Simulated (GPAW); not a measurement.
A run of GPAW 26.7.0:

The input run.py:

```python
from ase import Atoms
from ase.dft.bandgap import bandgap
from ase.io import write
from ase.units import GPa
from gpaw import GPAW, PW

atoms = Atoms(['Mo', 'Co'],
              cell=[[2.6949279053, 0.0, 0.0],
                    [-1.3474639526, 2.3338760273, 0.0],
                    [0.0, 0.0, 4.183618]],
              scaled_positions=[[0.338245, 0.677687, -0.00382],
                                [0.648248, 0.33124, 0.495901]],
              pbc=True)
atoms.set_initial_magnetic_moments([1.0, 2.0])

calc = GPAW(mode=PW(600),
            xc='PBE',
            kpts={'size': (11, 11, 7), 'gamma': True},
            occupations={'name': 'fermi-dirac', 'width': 0.05},
            nbands=24,
            convergence={'density': 1e-05, 'energy': 1e-05},
            maxiter=150,
            txt='gpaw.txt')
atoms.calc = calc
energy = atoms.get_potential_energy()
forces = atoms.get_forces()
stress = atoms.get_stress()
calc.write('gs.gpw')
write('result.traj', atoms)
print(f'Energy: {energy:.6f} eV')
print('Forces (eV/A):')
print(forces.round(4))
print('Stress (GPa):', (stress / GPa).round(3))
print('Moments:', calc.get_magnetic_moments().round(3))
print('Fermi level:', round(calc.get_fermi_level(), 4), 'eV')
print(f'Gap: {bandgap(calc)[0]:.4f} eV, direct: {bandgap(calc, direct=True)[0]:.4f} eV')
```

Potentials or basis: GPAW PAW data sets (gpaw-data 1.2.1), pw.

The run is started by

```console
$ OMP_NUM_THREADS=1 python run.py
```

Hardware: 1 thread of Arm Neoverse V2, on a shared host.

**Question.** How long does it take, and how much memory?

**Answer.** Wall time 5.4 min on 1 thread of Arm Neoverse V2, with other jobs on the host, peak memory 0.53 GiB. Counts: scf iterations 15, plane waves 905, bands 24, k points 424.
